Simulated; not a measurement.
# Monolayer C with one O in place of C in a 3 × 3 cell: relaxation and tunnelling images, part 2 of 3

Aim: relax monolayer C with one O in place of C in a 3 × 3 cell, then simulate its STM images at several biases.

DFT PBE+D3(BJ), scalar-relativistic, plane waves, PAW. The steps go on from the part before.

## 4. Relaxing the atoms

Contents of input.yaml:

```yaml
crystal:
  lattice:
    - [7.3972055164, 0.0, 0.0]
    - [-3.6986027582, 6.4061678942, 0.0]
    - [0.0, 0.0, 20.0000090898]
  atoms:
    - { symbol: C, position: [0.0, 0.0, 0.4999997728] }
    - { symbol: C, position: [0.0, 0.3333333333, 0.4999997728] }
    - { symbol: C, position: [0.0, 0.6666666667, 0.4999997728] }
    - { symbol: C, position: [0.3333333333, 0.0, 0.4999997728] }
    - { symbol: C, position: [0.3333333333, 0.3333333333, 0.4999997728] }
    - { symbol: C, position: [0.3333333333, 0.6666666667, 0.4999997728] }
    - { symbol: C, position: [0.6666666667, 0.0, 0.4999997728] }
    - { symbol: C, position: [0.6666666667, 0.3333333333, 0.4999997728] }
    - { symbol: C, position: [0.6666666667, 0.6666666667, 0.4999997728] }
    - { symbol: C, position: [0.2222222222, 0.1111111111, 0.5000002272] }
    - { symbol: C, position: [0.2222222222, 0.4444444444, 0.5000002272] }
    - { symbol: C, position: [0.2222222222, 0.7777777778, 0.5000002272] }
    - { symbol: O, position: [0.5555555556, 0.1111111111, 0.5000002272], spin: 1.0 }
    - { symbol: C, position: [0.5555555556, 0.4444444444, 0.5000002272] }
    - { symbol: C, position: [0.5555555556, 0.7777777778, 0.5000002272] }
    - { symbol: C, position: [0.8888888889, 0.1111111111, 0.5000002272] }
    - { symbol: C, position: [0.8888888889, 0.4444444444, 0.5000002272] }
    - { symbol: C, position: [0.8888888889, 0.7777777778, 0.5000002272] }
basis:
  ecutwfc: 420
  fft_grid_basis: typed
kpoints:
  mp_grid: { grid: [6, 6, 1] }
hamiltonian:
  xc: pbe
  dispersion: d3bj
scf:
  occupations: { method: gaussian, width: 0.05 }
output:
  forces: true
  eigenvalues: true
  populations: true
efield:
  axis: 3
  dipole_correction: true
  ramp_width: 0.04
magnetization:
  spin_polarized: true
relax:
  adjacent_minimum: "off"
  f_tol: 0.04
  max_steps: 40
```

Launch:

```console
$ dft run input.yaml --threads 4 --pin off --max-ram 8192MiB --backend cpu --events-out ev --progress --plain --runs-dir out
```

Output:

```text
Warning: RAYON_NUM_THREADS=4 ignored (pool sized by the plan → 4); use --threads N
Engine: dft, x86_64-unknown-linux-gnu
Pseudopotentials: kind: paw
Pseudopotential: C, paw, valence charge 4, recommended cutoff 420 eV (normal), C.paw
Pseudopotential: O, paw, valence charge 6, recommended cutoff 420 eV (normal), O.paw
Functional definition: PBE
  parameter kappa = 0.804
  parameter beta = 0.06672455060314922
  exchange = pbe_x(kappa = kappa, mu = beta*pi^2/3)
  correlation = pbe_c(beta = beta)
Crystal: 18 atoms, lattice volume = 947.755 Å³
Basis set: ecut = 420 eV, 18643 PW (Γ), exchange–correlation on 100×100×270 points (8 copies of the dense FFT grid, shifted against one another)
Bands: 56, of which v1, the nominal top of the filled ones, is band 37 counted from 1 (36 counted from 0)
Symmetry: 6 space group operations
k-points: 7 of 36 (time reversal used)
Non-local potential: C, projectors of the file, l = 0: 2, l = 1: 2, l = 2: 1
Non-local potential: O, projectors of the file, l = 0: 2, l = 1: 2, l = 2: 1
PAW form: soft (Blöchl's): semilocal exchange-correlation on the pseudo side does not see the compensation charge
PAW one-centre angular grid: C, 110 points (default); XC on 64 Gauss nodes
PAW one-centre angular grid: O, 110 points (default); XC on 64 Gauss nodes
Initial density: superposition of atomic densities (neutral atoms: chi_scale 0, normalization atom)
Starting moments: Σ|m| = 1 μB on 1 of 18 sites
Initial wavefunctions: pseudopotential atomic-orbital guess
Functional: x = pbe(κ = 0.804, μ = 0.2195149727645171), c = pbe(β = 0.06672455060314922)
SCF iter   1: F=—  HF=-4839.260437 eV  |F-HF|=—  |Δ(HF+E_count)|=         —  Δρ=2.87e-2 (↑2.87e-2 ↓2.69e-2)  dr2=2.98e1  dr2_m=5.62e-1  M=0.371 μB ∫|m|=0.495 μB  β_m=0.30  ethr=3.10e-3  p=-0.000 e·Å  D=-4.47e-12 V/Å  ΔV_dip=0.00 eV  dr2_dipole=1.31e-10  V_vac-E_F(+/−)=7.12/7.12 eV  ⟨swp⟩=9.5  Hψ=4618  notcnv=0  defer=78
efield: sawtooth ramp at fractional position 0.9800 (placed from the atoms, in the widest stretch of the axis that holds none; the zero of the levels goes with the place), width 0.0400; the density the first Hamiltonian is built on has a dipole p = -0.000 e·Å; the dipole correction subtracts the counter field D = -4.47e-12 V/Å, which shifts the + side's vacuum level by +0.00 eV against the − side's; the planar-averaged density in the ramp window peaks in size at 1.1e-7 e/Å³
preconditioner: auto → LDOS  [metal: Δε(μ)=0.026 eV  Ē_g=15.876 eV  σ=0.050 eV  W_gap=0.29  n_scr=82 (ndim 8)  ℏωp=10.2 eV  f_vac=0.769  D(μ)=5.67/eV (n_scr^D=24)]
spin=Collinear: LDOS preconditioning applied to the charge; magnetization (m = ρ↑ − ρ↓) channel mixes plain (no charge-response kernel on spin).
SCF iter   2: F=—  HF=-4833.248650 eV  |F-HF|=—  |Δ(HF+E_count)|=    6.01e0  Δρ=1.93e-2 (↑1.93e-2 ↓1.75e-2)  dr2=1.31e1  dr2_m=3.46e-1  M=0.226 μB ∫|m|=0.342 μB  β_m=0.30  ethr=3.10e-3  p=-0.000 e·Å  D=-4.12e-6 V/Å  ΔV_dip=0.00 eV  dr2_dipole=3.79e-10  V_vac-E_F(+/−)=6.08/6.08 eV  ⟨swp⟩=2.1  Hψ=1504  notcnv=0  defer=184  κ⁻¹=1.0e0(r=1)
SCF iter   3: F=—  HF=-4829.064734 eV  |F-HF|=—  |Δ(HF+E_count)|=    4.18e0  Δρ=9.99e-3 (↑9.99e-3 ↓6.77e-3)  dr2=1.67e0  dr2_m=2.16e-1  M=0.056 μB ∫|m|=0.209 μB  β_m=0.30  ethr=3.10e-3  p=-0.000 e·Å  D=-5.94e-6 V/Å  ΔV_dip=0.00 eV  dr2_dipole=1.06e-9  V_vac-E_F(+/−)=4.28/4.28 eV  ⟨swp⟩=4.8  Hψ=1498  notcnv=0  defer=181  κ⁻¹=5.6e-3(r=2)
SCF iter   4: F=—  HF=-4829.002263 eV  |F-HF|=—  |Δ(HF+E_count)|=   6.25e-2  Δρ=6.77e-3 (↑6.77e-3 ↓4.36e-3)  dr2=5.59e-1  dr2_m=1.23e-1  M=0.056 μB ∫|m|=0.177 μB  β_m=0.30  ethr=2.25e-3  p=-0.000 e·Å  D=-1.32e-6 V/Å  ΔV_dip=0.00 eV  dr2_dipole=6.09e-11  V_vac-E_F(+/−)=3.79/3.79 eV  ⟨swp⟩=5.6  Hψ=1513  notcnv=0  defer=166  κ⁻¹=9.9e-4(r=3)
SCF iter   5: F=—  HF=-4829.043628 eV  |F-HF|=—  |Δ(HF+E_count)|=   4.14e-2  Δρ=4.28e-3 (↑4.28e-3 ↓2.72e-3)  dr2=1.97e-1  dr2_m=6.93e-2  M=0.056 μB ∫|m|=0.153 μB  β_m=0.30  ethr=7.56e-4  p=0.000 e·Å  D=1.75e-6 V/Å  ΔV_dip=-0.00 eV  dr2_dipole=4.08e-11  V_vac-E_F(+/−)=3.66/3.66 eV  ⟨swp⟩=3.4  Hψ=1462  notcnv=0  defer=166  κ⁻¹=6.8e-4(r=4)
SCF iter   6: F=—  HF=-4829.045278 eV  |F-HF|=—  |Δ(HF+E_count)|=   1.65e-3  Δρ=3.07e-3 (↑3.07e-3 ↓1.74e-3)  dr2=5.80e-2  dr2_m=3.96e-2  M=0.055 μB ∫|m|=0.136 μB  β_m=0.30  ethr=2.66e-4  p=0.000 e·Å  D=1.28e-6 V/Å  ΔV_dip=-0.00 eV  dr2_dipole=1.88e-12  V_vac-E_F(+/−)=3.60/3.60 eV  ⟨swp⟩=4.7  Hψ=1122  notcnv=0  defer=166  κ⁻¹=3.9e-4(r=5)
SCF iter   7: F=—  HF=-4829.054123 eV  |F-HF|=—  |Δ(HF+E_count)|=   8.85e-3  Δρ=2.21e-3 (↑2.21e-3 ↓1.32e-3)  dr2=2.57e-2  dr2_m=2.27e-2  M=0.054 μB ∫|m|=0.122 μB  β_m=0.42  ethr=7.84e-5  p=0.000 e·Å  D=1.23e-6 V/Å  ΔV_dip=-0.00 eV  dr2_dipole=4.56e-12  V_vac-E_F(+/−)=3.67/3.67 eV  ⟨swp⟩=3.6  Hψ=936  notcnv=0  defer=168
Mixer restart at iter 7: flushing history
spin-set hold released at iteration 7 (site moments contracting): the magnetisation degrees of freedom join the quasi-Newton model from the next iteration; the mixer history was flushed
SCF iter   8: F=—  HF=-4829.058546 eV  |F-HF|=—  |Δ(HF+E_count)|=   4.42e-3  Δρ=1.53e-3 (↑1.53e-3 ↓8.20e-4)  dr2=1.21e-2  dr2_m=9.74e-3  M=0.051 μB ∫|m|=0.108 μB  β_m=0.57  ethr=3.48e-5  p=0.000 e·Å  D=9.80e-7 V/Å  ΔV_dip=-0.00 eV  dr2_dipole=7.30e-13  V_vac-E_F(+/−)=3.69/3.69 eV  ⟨swp⟩=1.3  Hψ=773  notcnv=0  defer=168
density mixer auto → msr1: a metal under ldos (density of states about μ 0.37 of a free-electron gas's, 82 screened modes)
SCF iter   9: F=—  HF=-4829.066935 eV  |F-HF|=—  |Δ(HF+E_count)|=   8.39e-3  Δρ=4.08e-4 (↑4.08e-4 ↓2.63e-4)  dr2=3.05e-3  dr2_m=1.82e-4  M=0.039 μB ∫|m|=0.071 μB  β_m=0.58  ethr=1.64e-5  p=0.000 e·Å  D=7.22e-7 V/Å  ΔV_dip=-0.00 eV  dr2_dipole=3.20e-13  V_vac-E_F(+/−)=3.72/3.72 eV  ⟨swp⟩=4.0  Hψ=1277  notcnv=0  defer=168
SCF iter  10: F=—  HF=-4829.068534 eV  |F-HF|=—  |Δ(HF+E_count)|=   1.60e-3  Δρ=2.27e-4 (↑1.70e-4 ↓2.27e-4)  dr2=9.79e-4  dr2_m=3.98e-5  M=0.031 μB ∫|m|=0.058 μB  β_m=0.75  ethr=4.12e-6  p=0.000 e·Å  D=6.12e-7 V/Å  ΔV_dip=-0.00 eV  dr2_dipole=1.08e-14  V_vac-E_F(+/−)=3.73/3.73 eV  ⟨swp⟩=3.3  Hψ=1062  notcnv=0  defer=168
SCF iter  11: F=—  HF=-4829.069628 eV  |F-HF|=—  |Δ(HF+E_count)|=   1.09e-3  Δρ=1.02e-4 (↑7.18e-5 ↓1.02e-4)  dr2=1.97e-4  dr2_m=1.26e-5  M=0.022 μB ∫|m|=0.041 μB  β_m=0.76  ethr=1.32e-6  p=0.000 e·Å  D=6.30e-7 V/Å  ΔV_dip=-0.00 eV  dr2_dipole=5.56e-14  V_vac-E_F(+/−)=3.74/3.74 eV  ⟨swp⟩=3.5  Hψ=1225  notcnv=0  defer=168
SCF iter  12: F=—  HF=-4829.069914 eV  |F-HF|=—  |Δ(HF+E_count)|=   2.86e-4  Δρ=4.33e-5 (↑3.62e-5 ↓4.33e-5)  dr2=4.84e-5  dr2_m=4.96e-6  M=0.017 μB ∫|m|=0.031 μB  β_m=0.72  ethr=2.66e-7  p=0.000 e·Å  D=6.93e-7 V/Å  ΔV_dip=-0.00 eV  dr2_dipole=2.33e-15  V_vac-E_F(+/−)=3.74/3.74 eV  ⟨swp⟩=3.1  Hψ=1309  notcnv=0  defer=168
SCF iter  13: F=—  HF=-4829.069968 eV  |F-HF|=—  |Δ(HF+E_count)|=   5.43e-5  Δρ=2.44e-5 (↑1.84e-5 ↓2.44e-5)  dr2=9.52e-6  dr2_m=2.51e-6  M=0.014 μB ∫|m|=0.026 μB  β_m=0.69  ethr=5.41e-8  p=0.000 e·Å  D=7.11e-7 V/Å  ΔV_dip=-0.00 eV  dr2_dipole=4.16e-17  V_vac-E_F(+/−)=3.74/3.74 eV  ⟨swp⟩=32.2  Hψ=8144  notcnv=0
SCF iter  14: F=—  HF=-4829.069982 eV  |F-HF|=—  |Δ(HF+E_count)|=   1.46e-5  Δρ=1.29e-5 (↑1.23e-5 ↓1.29e-5)  dr2=1.63e-7  dr2_m=1.33e-6  M=0.012 μB ∫|m|=0.021 μB  β_m=0.84  ethr=1.29e-8  p=0.000 e·Å  D=7.17e-7 V/Å  ΔV_dip=-0.00 eV  dr2_dipole=1.05e-15  V_vac-E_F(+/−)=3.74/3.74 eV  ⟨swp⟩=11.2  Hψ=3524  notcnv=0
SCF iter  15: F=—  HF=-4829.069986 eV  |F-HF|=—  |Δ(HF+E_count)|=   3.99e-6  Δρ=9.59e-6 (↑9.19e-6 ↓9.59e-6)  dr2=1.11e-7  dr2_m=7.34e-7  M=0.009 μB ∫|m|=0.016 μB  β_m=0.92  ethr=2.21e-10  p=0.000 e·Å  D=7.04e-7 V/Å  ΔV_dip=-0.00 eV  dr2_dipole=5.50e-16  V_vac-E_F(+/−)=3.74/3.74 eV  ⟨swp⟩=8.3  Hψ=3147  notcnv=0
SCF iter  16: F=—  HF=-4829.069990 eV  |F-HF|=—  |Δ(HF+E_count)|=   3.93e-6  Δρ=4.74e-6 (↑4.74e-6 ↓4.71e-6)  dr2=1.97e-7  dr2_m=1.67e-7  M=0.004 μB ∫|m|=0.008 μB  β_m=0.96  ethr=1.50e-10  p=0.000 e·Å  D=7.18e-7 V/Å  ΔV_dip=-0.00 eV  dr2_dipole=2.22e-15  V_vac-E_F(+/−)=3.74/3.74 eV  ⟨swp⟩=8.4  Hψ=3156  notcnv=0
SCF iter  17: F=-4829.069992 eV  HF=-4829.069992 eV  |F-HF|=2.52e-7  |Δ(HF+E_count)|=   1.34e-6  Δρ=2.61e-6 (↑2.61e-6 ↓2.09e-6)  dr2=1.75e-7  dr2_m=1.28e-8  M=0.001 μB ∫|m|=0.002 μB  ethr=1.50e-10  p=0.000 e·Å  D=7.07e-7 V/Å  ΔV_dip=-0.00 eV  dr2_dipole=6.12e-16  V_vac-E_F(+/−)=3.74/3.74 eV  ⟨swp⟩=8.6  Hψ=3088  notcnv=0
WARN: the starting moments were not kept: the SCF closed with an absolute magnetisation of 1.8e-3 μB, where they sum to 1 μB in size (1 site). That is at most 0.1 of that sum. Measured as dr2_m measures the in/out step, that magnetisation stands 3.2e-7 eV from none, at or under the dr2_threshold of 4.0e-5 eV: it is no larger than a step whose dr2_m would equal this threshold. The system may hold no moment; this SCF shows only that its start led to no more than that. To try another start: raise the starting moments (crystal.atoms[].spin, magnetization.per_species, magnetization.initial_magnetization, or on a non-collinear deck that types none of these the spinor_matrix: blocks that start its atoms; where the total moment is fixed, keep their sum and leave initial_magnetization as it is; typed ones take the place of any that the run laid by itself, positive ones on a crystal's lanthanoids without a Hubbard term where scf.initial_density.shell_occupations: [] is typed) or, if the notice of its spin-set hold's release reads "site moments contracting" or "site moments show no strong build", lengthen the hold (scf.mixing.spin_hold: { on: { confirm: 4 } }). Each may lead to a state that holds a moment. A second SCF, from the converged charge density, with the starting moments and any scf.initial_density.shell_occupations laid on it anew, would have followed, and was not run: the deck does not ask for one (magnetization.retry_lost_moments is false, the default). To let it run, set magnetization.retry_lost_moments: true and run the deck again, where that key's refused combinations let it; where memory then withholds it, that run's warning says so.
SCF 1 converged in 17 iterations: F = -4829.069992 eV  dr2 = 1.75e-7
relax step   1: F+E_penalty+E_count = -4829.06999197 eV  Δ(F+E_penalty+E_count) = +0.000e0 eV  max|allowed force component| = 3.583e0 eV/Å  Δτ_max = 0.0000 Å  (17 SCF iters, dr2 threshold 4.00e-5 eV, accepted)
[... 15 lines left out ...]
relax step   2: F+E_penalty+E_count = -4829.33500276 eV  Δ(F+E_penalty+E_count) = -2.650e-1 eV  max|allowed force component| = 1.936e0 eV/Å  Δτ_max = 0.0283 Å  (5 SCF iters, dr2 threshold 1.00e-4 eV, accepted)
[... 11 lines left out ...]
relax step   3: F+E_penalty+E_count = -4829.44891337 eV  Δ(F+E_penalty+E_count) = -1.139e-1 eV  max|allowed force component| = 1.541e-1 eV/Å  Δτ_max = 0.0346 Å  (5 SCF iters, dr2 threshold 1.00e-4 eV, accepted)
[... 13 lines left out ...]
relax step   4: F+E_penalty+E_count = -4829.44621346 eV  Δ(F+E_penalty+E_count) = +2.700e-3 eV  max|allowed force component| = 2.466e-1 eV/Å  Δτ_max = 0.0059 Å  (7 SCF iters, rejected (line search))
[... 16 lines left out ...]
relax step   5: F+E_penalty+E_count = -4829.45020461 eV  Δ(F+E_penalty+E_count) = -1.291e-3 eV  max|allowed force component| = 4.251e-2 eV/Å  Δτ_max = 0.0029 Å  (8 SCF iters, accepted)
[... 11 lines left out ...]
relax step   6: F+E_penalty+E_count = -4829.45030005 eV  Δ(F+E_penalty+E_count) = -9.545e-5 eV  max|allowed force component| = 2.795e-3 eV/Å  Δτ_max = 0.0012 Å  (5 SCF iters, accepted)
SCF converged after 5 iterations
Stability not checked: this state was not tested for a lower state beside it, because the mixer in use, unlike msr1, does not test its closes by its own steps (another_mixer; see scf.mixing.algorithm and scf.lower_state_search)
Magnetization: 0.0000 μB (37.0000 up, 37.0000 down)
Absolute magnetization: 0.0000 μB (∫|ρ↑−ρ↓|, with the PAW one-centre terms)
Spin contamination: 0.0000 ħ² per cell (⟨S²⟩ above its minimum at these occupations)
Per-site moments (μB) at R_I (Å): [(1.5048673405245424e-7, 0.5849957507723906), (1.649601324359444e-7, 0.5839439784888498), (1.5048673405063029e-7, 0.5849957507723906), (5.817971680559105e-7, 0.5745478807933824), (1.6496013241751638e-7, 0.5839439784888498), (1.649601324338985e-7, 0.5839439784888495), (5.817971680556154e-7, 0.5745478807933824), (5.817971680773724e-7, 0.5745478807933818), (1.5048673405291767e-7, 0.5849957507723903), (-2.601536274191109e-7, 0.5745478807933825), (-8.503510881426679e-8, 0.5839439784888495), (-2.601536274003122e-7, 0.5745478807933824), (-2.56032026569195e-7, 0.6148446760626807), (-2.601536273989196e-7, 0.5745478807933818), (-2.6015362740488946e-7, 0.5745478807933824), (-2.601536274219886e-7, 0.5745478807933828), (-2.601536274023366e-7, 0.5745478807933831), (1.910484976917492e-8, 0.5849957507723903)]
Free energy (F): -4829.450300 eV
Harris-Foulkes:  -4829.450300 eV  (|F-HF|=9.14e-9)
Internal energy: -4829.446337 eV  (E = F + TS)
E sigma→0 (E₀):  -4829.448318 eV
Entropy (-TS):   -0.003963 eV (-0.220 meV/atom)
Fermi energy:    -1.961652 eV
Dipole field:    D = 0.000001 V/Å  (p = 0.000003 e·Å, saw-weighted, corrected)
Work function:   Φ+ = 3.8731 eV   Φ− = 3.8732 eV
Levels:          The Fermi level and band energies are counted from a zero that moves with the ramp; work functions are not
--- Per-component energies (eV) ---
  E_band       = -888.011895
  E_kinetic    = 1719.210350
  E_local      = -31365.160637  (includes V_loc(G=0)·N_el)
  E_nonlocal   = 511.579730
  E_hartree    = 14749.191529
  E_xc         = -886.431166
  E_vxc        = -1100.093056  (∫ρ·V_xc dr)
  E_paw        = -1847.432207  (= ΣΔE_a)
  E_vpaw       = -151.931377  (= ΣTr[D̂ρ^β])
  E_aug_tail   = 0.002648  (compensation charges beyond the density's cutoff)
  E_efield     = 0.000000  (sawtooth field / dipole correction)
  E_vefield    = -0.000000  (∫n·V_field dr)
  E_ewald      = 12291.138793
  E_disp       = -1.545376  (pairwise vdW)
  E_smearing   = -0.003963  (= −TS)
  E_closure    = -0.000000  (closes the sum)
  Σ components = -4829.450300   (vs F -4829.450300, Δ=0.00e0)
--- Forces (eV/Å), atoms counted from 1 ---
  atom   1  C      0.00000000     0.00123229     0.00002501
  atom   2  C     -0.00058744    -0.00033916    -0.00001611
  atom   3  C      0.00106720    -0.00061615     0.00002501
  atom   4  C      0.00242023     0.00139732    -0.00002951
  atom   5  C      0.00058744    -0.00033916    -0.00001611
  atom   6  C      0.00000000     0.00067832    -0.00001611
  atom   7  C     -0.00242023     0.00139732    -0.00002951
  atom   8  C     -0.00000000    -0.00279464    -0.00002951
  atom   9  C     -0.00106720    -0.00061615     0.00002501
  atom  10  C     -0.00055835     0.00093786    -0.00001044
  atom  11  C      0.00000000     0.00000000    -0.00004553
  atom  12  C      0.00053303    -0.00095247    -0.00001044
  atom  13  O     -0.00000000     0.00000000     0.00008129
  atom  14  C     -0.00109138     0.00001461    -0.00001044
  atom  15  C     -0.00053303    -0.00095247    -0.00001044
  atom  16  C      0.00055835     0.00093786    -0.00001044
  atom  17  C      0.00109138     0.00001461    -0.00001044
  atom  18  C      0.00000000     0.00000000     0.00008822
  max |Σ_I F_I| component: 5.02e-7 eV/Å
--- Band table (eV; the first three rows and the last of 14) ---
  k-point 0 ↑: bands = ["-27.3534", "-21.5232", "-19.9910", "-19.9910", "-19.3984", "-19.3984", "-19.2726", "-16.6690", "-15.6983", "-15.6983", "-15.3525", "-13.9849", "-13.9849", "-12.9837", "-12.7055", "-12.7055", "-12.2920", "-12.2920", "-12.2122", "-10.9487", "-9.4324", "-9.4324", "-8.9646", "-8.8393", "-8.3450", "-8.3450", "-8.1546", "-7.3778", "-7.3778", "-6.9544", "-6.9544", "-6.8795", "-5.9712", "-5.9712", "-4.0869", "-2.4937", "-2.4684", "-2.4684", "-0.2588", "0.4485", "0.9882", "1.6987", "2.0620", "2.4638", "2.4638", "2.5811", "2.5811", "2.6932", "2.9640", "3.0091", "3.0091", "3.4366", "4.4329", "4.4710", "4.4710", "4.4923"]
[... 3 lines left out ...]
--- Relaxed structure (6 steps of the walk, 5 accepted, 0 SCFs on fresh bases) ---
  F+E_penalty+E_count = -4829.45030005 eV   max|allowed force component| = 2.795e-3 eV/Å
  atoms:
    - { symbol: C, position: [-0.0004231350546120782, -0.0008462701092241406, 0.4999991375084256] }
    - { symbol: C, position: [0.0012442851147341782, 0.33395547589070046, 0.5000006163113263] }
    - { symbol: C, position: [-0.00042313505461205603, 0.6670898017212789, 0.4999991375084256] }
    - { symbol: C, position: [0.32288407827908455, -0.005224627527124394, 0.49999999737383044] }
    - { symbol: C, position: [0.3327111907759663, 0.33395547589070046, 0.5000006163113263] }
    - { symbol: C, position: [0.3327111907759662, 0.6654223815519325, 0.5000006163113263] }
    - { symbol: C, position: [0.671891294193791, -0.005224627527124395, 0.49999999737383044] }
    - { symbol: C, position: [0.6718912941937909, 0.34378258838758224, 0.49999999737383044] }
    - { symbol: C, position: [0.667512936775891, 0.6670898017212789, 0.4999991375084256] }
    - { symbol: C, position: [0.22309179656432956, 0.11216774554897445, 0.4999999361346096] }
    - { symbol: C, position: [0.2222222222222222, 0.4444444444444445, 0.5000008418053783] }
    - { symbol: C, position: [0.22309179656432956, 0.7775907176820218, 0.4999999361346096] }
    - { symbol: O, position: [0.5555555555555556, 0.11111111111111109, 0.5000017329366514] }
    - { symbol: C, position: [0.5544989211176922, 0.44357487010233715, 0.4999999361346096] }
    - { symbol: C, position: [0.5544989211176923, 0.7775907176820218, 0.4999999361346096] }
    - { symbol: C, position: [0.8890759489846448, 0.11216774554897445, 0.4999999361346096] }
    - { symbol: C, position: [0.8890759489846449, 0.44357487010233715, 0.4999999361346096] }
    - { symbol: C, position: [0.8888888888888888, 0.7777777777777778, 0.4999985548695663] }
--- Löwdin populations: 18 sites ---
  site symbol       q [e]    m [muB]
     0      C      3.9622     0.0000
     1      C      4.0251     0.0000
     2      C      3.9622     0.0000
     3      C      3.8376     0.0000
     4      C      4.0251     0.0000
     5      C      4.0251     0.0000
     6      C      3.8376     0.0000
     7      C      3.8376     0.0000
     8      C      3.9622     0.0000
     9      C      3.9635    -0.0000
    10      C      3.9447    -0.0000
    11      C      3.9635    -0.0000
    12      O      6.0495    -0.0000
    13      C      3.9635    -0.0000
    14      C      3.9635    -0.0000
    15      C      3.9635    -0.0000
    16      C      3.9635    -0.0000
    17      C      3.9517    -0.0000
  spilling = 0.010792 (of n_electrons = 74.000000)
```

It took 1.8 min on 4 threads of Intel Xeon Platinum 8259CL at 2.50GHz (Skylake/Cascade Lake), shared host; peak memory 1.9 GiB.

Step by step:

| step | E - E(step 1) (eV/cell) | largest force component (eV/Å) |
| --- | --- | --- |
| 1 | 0.0000 | 3.5832 |
| 2 | -0.2650 | 1.9364 |
| 3 | -0.3789 | 0.1541 |
| 4 | -0.3762 | 0.2466 |
| 5 | -0.3802 | 0.0425 |
| 6 | -0.3803 | 0.0028 |

Step 1 is the start. Step 4 was tried and not accepted.

From the log: work function 3.87 eV.

(Continued in part 3 of 3.)
